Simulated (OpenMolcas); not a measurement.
# Au⁴⁺ among point charges: CASSCF and CASPT2 levels and susceptibility

How does a field of 2 point charges split the states of Au⁴⁺, and what χT follows?

The numbers are computed with OpenMolcas 26.06 (state-averaged CASSCF and CASPT2, spin-orbit coupling by RASSI with atomic mean-field integrals), except any that are marked as measured or tabulated.

## Step 1: The atom as given

| Property | Result |
| --- | --- |
| Species | Au⁴⁺ (gold, Z = 79, 75 electrons) |
| Basis | ANO-RCC-VTZP [8s7p5d3f1g], 84 functions |
| Scalar Hamiltonian | DKH2, point nucleus |
| Inactive shells | 1s 2s 2p 3s 3p 3d 4s 4p 4d 4f 5s 5p |
| Active space | 7 electrons in 5 orbitals (5d) |
| Some configurations of this space | 5d7 |
| Orbitals | optimised for each spin and parity, averaged over all roots |

Outer shells as boxes (Hund's rule):

5d7
```
5d [↑↓][↑↓][↑ ][↑ ][↑ ]
```

The ion sits among 2 point charges of -0.8 e arranged as a linear pair (D∞h), 1.78 Å from the ion.

Each step is its own input file, run in one work folder so that later steps find the files of earlier ones. Labels, J, g values, rates, χT and fits are worked out afterwards by a script from the matrices that RASSI stores. The input lists half of the charges; inversion (Group=XYZ) makes the rest.

## Step 2: GATEWAY and SEWARD: basis and integrals

Input file a.inp:

```
&GATEWAY
Coord
1

Au 0.0 0.0 0.0
Basis=ANO-RCC-VTZP
Group=XYZ
NoMove
AngMom=0.0 0.0 0.0
AMFI
XField
1 Angstrom 0
0.000000 0.000000 1.780000 -0.800000
&SEWARD
```

Started as:

```
> OMP_NUM_THREADS=1 MOLCAS_MEM=1689 MOLCAS_PROJECT=a pymolcas a.inp > a.log
```

Standard output:

```text
Basis set label: AU.ANO-RCC...8S7P5D3F1G.

      Electronic valence basis set:
      ------------------
      Associated Effective Charge  79.000000 au
      Associated Actual Charge     79.000000 au
      Nuclear Model: Point charge

      Shell  nPrim  nBasis  Cartesian Spherical Contaminant
         s      24       8        X
         p      21       7        X
         d      15       5                 X
         f      11       3                 X
         g       4       1                 X
                  Relativistic Douglas-Kroll-Hess integrals:
                    - DKH order of Hamiltonian: 2
                    - DKH order of Properties : 0
                  Atomic mean-field integrals
```

## Step 3: Reference wave functions, quartets of even parity, 10 roots

Input file a.inp:

```
&RASSCF
FileOrb=start.orb
Symmetry=1
Spin=4
nActEl=7 0 0
Inactive=15 19
Ras2=5 0
CIRoot=10 10 1
SDav=10
CIMx=300
Iter=120 100
PrWF=0.3
OrbListing=Nothing
MaxOrb=0
>>> COPY $Project.JobIph JOB001
```

Started as:

```
> OMP_NUM_THREADS=1 MOLCAS_MEM=1689 MOLCAS_PROJECT=a pymolcas a.inp > a.log
```

start.orb holds the contracted functions of the basis, ordered by shell, or the orbitals of the step before.

Standard output, shortened:

```text
[...]
      Number of active orbitals                  5
[...]
      Spin quantum number                      1.5
[...]
      Active orbitals                            5   0
[...]
      Number of CSFs                            10
      Number of root(s) required                10
[...]
      Convergence after  9 iterations
[...]
      Natural orbitals and occupation numbers for root  1
      sym 1:   1.500000   1.500000   1.000000   1.500000   1.500000
      Natural orbitals and occupation numbers for root  2
      sym 1:   1.500000   1.500000   1.000000   1.500000   1.500000
      Natural orbitals and occupation numbers for root  3
      sym 1:   1.587971   1.412029   1.000000   1.412029   1.587971
::    RASSCF root number  1 Total energy: -18991.79041596
::    RASSCF root number  2 Total energy: -18991.79041596
::    RASSCF root number  3 Total energy: -18991.78478371
[...]
::    RASSCF root number  7 Total energy: -18991.77101999
::    RASSCF root number  8 Total energy: -18991.73117311
::    RASSCF root number  9 Total energy: -18991.69221854
::    RASSCF root number 10 Total energy: -18991.69221854
```

## Step 4: Reference wave functions, doublets of even parity, 40 roots

Input file a.inp:

```
&RASSCF
FileOrb=start.orb
Symmetry=1
Spin=2
nActEl=7 0 0
Inactive=15 19
Ras2=5 0
CIRoot=40 40 1
SDav=40
CIMx=300
Iter=120 100
PrWF=0.3
OrbListing=Nothing
MaxOrb=0
>>> COPY $Project.JobIph JOB002
```

Standard output, shortened:

```text
[...]
      Number of active orbitals                  5
[...]
      Spin quantum number                      0.5
[...]
      Active orbitals                            5   0
[...]
      Number of CSFs                            40
      Number of root(s) required                40
[...]
      Convergence after  7 iterations
[...]
      Natural orbitals and occupation numbers for root  1
      sym 1:   1.061595   1.895608   0.270698   1.895608   1.876492
      Natural orbitals and occupation numbers for root  2
      sym 1:   1.876492   1.895608   0.270698   1.895608   1.061595
      Natural orbitals and occupation numbers for root  3
      sym 1:   1.691494   1.708942   0.612352   1.770057   1.217156
::    RASSCF root number  1 Total energy: -18991.72355058
::    RASSCF root number  2 Total energy: -18991.72355058
::    RASSCF root number  3 Total energy: -18991.72172103
[...]
::    RASSCF root number 27 Total energy: -18991.65248234
::    RASSCF root number 28 Total energy: -18991.65248234
::    RASSCF root number 29 Total energy: -18991.61751849
::    RASSCF root number 30 Total energy: -18991.61147310
```

## Step 5: State interaction with spin-orbit coupling

Input file a.inp:

```
&RASSI
NrOfJobIphs=2 10 40
1 2 3 4 5 6 7 8 9 10
1 2 3 4 5 6 7 8 9 10 11 12 13 14 15 16 17 18 19 20 21 22 23 24 25 26 27
28 29 30 31 32 33 34 35 36 37 38 39 40
IphNames
JOB001
JOB002
EJob
SpinOrbit
DIPRint=1.0
SOCoupling=1000.0
Subsets=2
Property=9
'ANGMOM' 1 'ANGMOM' 2 'ANGMOM' 3 'MLTPL  1' 1 'MLTPL  1' 2 'MLTPL  1' 3
'AMFI' 1 'AMFI' 2 'AMFI' 3
SOProperty=3
'ANGMOM' 1 'ANGMOM' 2 'ANGMOM' 3
```

Standard output, shortened:

```text
SPIN-FREE ENERGIES:
  (Shifted by EMIN (a.u.) =     -18991.7904159609)
 SF State       Relative EMIN(au)   Rel lowest level(eV)    D:o, cm**(-1)      L_eff
     1             0.0000000000        0.0000000000              0.0000         3.0
     2             0.0000000000        0.0000000000              0.0000         3.0
     3             0.0056322482        0.1532612805           1236.1356         2.8
     4             0.0115102783        0.3132106283           2526.2141         2.9
     5             0.0115102783        0.3132106283           2526.2141         2.9
     6             0.0193959733        0.5277913202           4256.9241         3.0
     7             0.0193959733        0.5277913202           4256.9241         3.0
     8             0.0592428542        1.6120801882          13002.3036         1.5
    11             0.0668653823        1.8194997439          14675.2551         4.0
    12             0.0668653823        1.8194997439          14675.2551         4.0
[...]
Eigenvalues of complex Hamiltonian:
   -----------------------------------
  (Shifted by EMIN (a.u.) =     -18991.7904159609)
 SO State       Relative EMIN(au)   Rel lowest level(eV)    D:o, cm**(-1)     J-value
     1            -0.0568018049        0.0000000000              0.0000         1.7
     2            -0.0568018049        0.0000000000              0.0000         1.7
     3            -0.0503110889        0.1766213799           1424.5475         4.4
     4            -0.0503110889        0.1766213799           1424.5475         4.4
     5            -0.0497371359        0.1922394380           1550.5156         4.2
     6            -0.0497371359        0.1922394380           1550.5156         4.2
     7            -0.0488407648        0.2166309359           1747.2463         3.0
     8            -0.0488407648        0.2166309359           1747.2463         3.0
     9            -0.0483278817        0.2305871981           1859.8112         3.7
    10            -0.0483278817        0.2305871981           1859.8112         3.7
    11            -0.0101244337        1.2701559779          10244.4988         1.8
[...]
```

These steps: 12 s of run time, 1 thread of Arm Neoverse V1, shared host.

States without spin-orbit coupling:

| state | degeneracy | E (cm-1) | free-ion L (%) |
| --- | --- | --- | --- |
| 4Phi | 2 | 0 | F (100) |
| 4Sigma | 1 | 1236 | F (84) |
| 4Pi | 2 | 2526 | F (94) |
| 4Delta | 2 | 4257 | F (100) |
| 4Sigma | 1 | 13002 | P (84) |
| 2Delta | 2 | 14675 | G (67) |
| 2Pi | 2 | 15077 | G (51) |
| 2Sigma | 1 | 16601 | G (98) |
| 2Phi | 2 | 17523 | G (81) |
| 2Sigma | 1 | 17579 | H (86) |
| 2Pi | 2 | 18153 | G (42) |
| 2Delta | 2 | 19887 | H (55) |
| 2Gamma | 2 | 21091 | G (97) |
| 2Pi | 2 | 21406 | P (50) |
| 4Pi | 2 | 21552 | P (94) |
| 2Phi | 2 | 23023 | H (78) |
| 2Delta | 2 | 23701 | D (53) |
| 2Gamma | 2 | 25803 | H (97) |
| 2Pi | 2 | 26391 | D (85) |
| 2Sigma | 1 | 26416 | P (92) |
| 2Sigma | 1 | 28236 | D (100) |
| 2H | 2 | 30273 | H (100) |
| 2Sigma | 1 | 37947 | F (88) |
| 2Pi | 2 | 39273 | F (75) |

With spin-orbit coupling:

```tsv
E (cm-1)	Degeneracy	2S+1	g
0.0	2	4	0.00 0.00 11.77
1425	2	4	1.39 6.39 6.39
1551	2	4	0.00 0.00 4.03
1747	2	4	0.00 0.00 8.79
1860	2	4	0.00 0.00 6.41
10244	2	4	0.00 0.00 3.85
12639	2	4	1.29 3.53 3.53
12695	2	4	0.00 0.00 5.53
13114	2	4	0.00 0.00 8.81
13216	2	4	0.00 0.00 2.52
14772	2	4	0.00 0.00 5.97
16031	2	4	0.31 2.20 2.20
17327	2	4	1.94 3.24 3.24
19062	2	4	0.00 0.00 3.54
20654	2	4	0.00 0.00 3.40
20896	2	4	1.46 3.82 3.82
22473	2	2	0.00 0.00 3.65
22888	2	2	0.00 0.00 5.95
23784	2	2	1.31 4.81 4.81
24824	2	2	0.00 0.00 8.00
25794	2	4	0.00 0.00 4.35
25799	2	2	0.87 3.33 3.33
27349	2	2	1.12 4.47 4.47
27951	2	2	0.00 0.00 9.89
```

The table of states holds 24 of 29 computed; the rest, higher up, is left out. Principal g values are given for doublets only; a zero marks a field direction without first-order Zeeman splitting.

Powder χT (cm³ K/mol): 4.33 at 2 K, 4.34 at 5 K, 4.34 at 10 K, 4.35 at 20 K, 4.37 at 50 K, 4.41 at 100 K, 4.45 at 150 K, 4.50 at 200 K, 4.54 at 250 K, 4.58 at 300 K.

## Step 6: CASPT2: IPEA 0.25, imaginary shift 0.1 (closed shells correlated: 5s 5p)

Input file a.inp:

```
>>> COPY JOB001 $Project.JobIph
&CASPT2
Multistate=10 1 2 3 4 5 6 7 8 9 10
NoMult
Frozen=14 16
IPEA=0.25
Imaginary=0.1
MaxIter=60
WThr=0.0 0.3 0.05
PrWF=0.5
NoMix
>>> COPY JOB002 $Project.JobIph
&CASPT2
Multistate=40 1 2 3 4 5 6 7 8 9 10 11 12 13 14 15 16 17 18 19 20 21 22
23 24 25 26 27 28 29 30 31 32 33 34 35 36 37 38 39 40
NoMult
Frozen=14 16
IPEA=0.25
Imaginary=0.1
MaxIter=60
WThr=0.0 0.3 0.05
PrWF=0.5
NoMix
```

Started as:

```
> OMP_NUM_THREADS=1 MOLCAS_MEM=1689 MOLCAS_PROJECT=a pymolcas a.inp > a.log
```

Standard output, shortened:

```text
[...]
      Active orbitals                            5   0
[...]
      E2 (Variational):          -0.3544198829
      Total energy:          -18992.1448358438
[...]
::    CASPT2 Root  1     Total energy: -18992.14483584
::    CASPT2 Root  2     Total energy: -18992.14482885
[...]
::    CASPT2 Root 27     Total energy: -18992.01617343
::    CASPT2 Root 28     Total energy: -18992.01617354
::    CASPT2 Root 29     Total energy: -18991.99665922
::    CASPT2 Root 30     Total energy: -18991.98912803
```

This run: 9 s of run time, 1 thread of Arm Neoverse V1, shared host.

SS-CASPT2: lowest energy less the reference's lowest, -0.3544 hartree; reference weights 0.939 to 0.948.

Spin-free states, with their symmetry labels:

| state | degeneracy | E (cm-1) | free-ion L (%) |
| --- | --- | --- | --- |
| 4Phi | 2 | 0 | F (100) |
| 4Sigma | 1 | 800 | F (84) |
| 4Pi | 2 | 2242 | F (94) |
| 4Delta | 2 | 4702 | F (100) |
| 4Sigma | 1 | 10280 | P (84) |
| 2Pi | 2 | 13323 | G (51) |
| 2Delta | 2 | 13872 | G (67) |
| 2Sigma | 1 | 14850 | G (98) |
| 2Sigma | 1 | 15441 | H (86) |
| 2Pi | 2 | 15514 | G (42) |
| 2Phi | 2 | 15756 | G (81) |
| 2Delta | 2 | 17227 | H (55) |
| 4Pi | 2 | 18661 | P (94) |
| 2Pi | 2 | 19156 | P (50) |
| 2Gamma | 2 | 19223 | G (97) |
| 2Phi | 2 | 20694 | H (78) |
| 2Delta | 2 | 21256 | D (53) |
| 2Pi | 2 | 22660 | D (85) |
| 2Sigma | 1 | 22940 | P (92) |
| 2Gamma | 2 | 23713 | H (97) |
| 2Sigma | 1 | 24608 | D (100) |
| 2H | 2 | 28237 | H (100) |
| 2Sigma | 1 | 32520 | F (88) |
| 2Delta | 2 | 33736 | F (82) |

With spin-orbit coupling:

```csv
E (cm-1),Degeneracy,2S+1,g
0,2,4,0.00 0.00 11.74
980,2,4,1.39 6.37 6.37
1210,2,4,0.00 0.00 4.07
1850,2,4,0.00 0.00 8.74
1870,2,4,0.00 0.00 6.43
8810,2,2,0.00 0.00 3.83
11560,2,4,1.17 2.46 2.46
12720,2,4,0.00 0.00 5.36
13170,2,4,0.00 0.00 2.82
13390,2,4,0.00 0.00 8.78
14050,2,4,0.00 0.00 6.19
15210,2,4,0.73 3.17 3.17
15910,2,4,1.95 3.13 3.13
17700,2,4,0.00 0.00 3.76
18920,2,4,1.33 3.61 3.61
19550,2,4,0.00 0.00 3.23
21050,2,2,0.00 0.00 3.58
22050,2,2,0.00 0.00 5.91
22130,2,2,1.29 4.81 4.81
23430,2,4,0.00 0.00 4.20
23610,2,2,0.00 0.00 8.07
24220,2,2,0.86 3.17 3.17
25340,2,2,1.13 4.47 4.47
26110,2,2,0.00 0.00 3.06
```

Powder χT (cm³ K/mol): 4.31 at 2 K, 4.31 at 5 K, 4.32 at 10 K, 4.32 at 20 K, 4.35 at 50 K, 4.39 at 100 K, 4.43 at 150 K, 4.46 at 200 K, 4.50 at 250 K, 4.54 at 300 K.

## Step 7: The methods side by side

A. CASSCF
B. SS-CASPT2, IPEA 0.25, imaginary shift 0.1 (closed shells correlated: 5s 5p)

| method | ground state | first state of that spin (cm-1) | first gap with spin-orbit (cm-1) | χT at 300 K |
| --- | --- | --- | --- | --- |
| A | 4Phi | 4Sigma 1236 | 1424.5 | 4.58 |
| B | 4Phi | 4Sigma 799.9 | 976.1 | 4.54 |

## Step 8: Outcome

```
                                            quantity                                                                        value
                                              method  SS-CASPT2, IPEA 0.25, imaginary shift 0.1 (closed shells correlated: 5s 5p)
                              spin-free ground state                                             4Phi, 2-fold in its orbital part
first state of the same spin within the active space                                                           4Sigma at 800 cm⁻¹
                                        lowest level                                                2-fold, g = 0.00, 0.00, 11.74
                                          next level                                                                   976.1 cm⁻¹
                                         χT at 300 K                                                               4.54 cm³ K/mol
                           effective moment at 300 K                                                                      6.03 μB
```

Cost by method:

| method | time of its own steps | time with the reference |
| --- | --- | --- |
| A. CASSCF | 12 s | 12 s |
| B. SS-CASPT2, IPEA 0.25, imaginary shift 0.1, +5s 5p | 9 s | 21 s |

Times are of one thread on a shared host.

The spin-free ground state (4Phi) comes to 100 % from free-ion F terms and keeps the highest spin of the shell. χT at 300 K is 4.54, against 1.88 cm³ K/mol for the spin alone, so orbital moment adds to it. An active space of the d shell alone favours high spin; real ions in strong fields can be low spin. CASPT2 does not keep the components of a term degenerate, and the means are used. The field of point charges can differ much from that of real complexes. With metal d orbitals alone active, the gaps between spin states are rough; where two lie within a few thousand cm-1, their order is open. This is an electrostatic model: the charges have no orbitals.
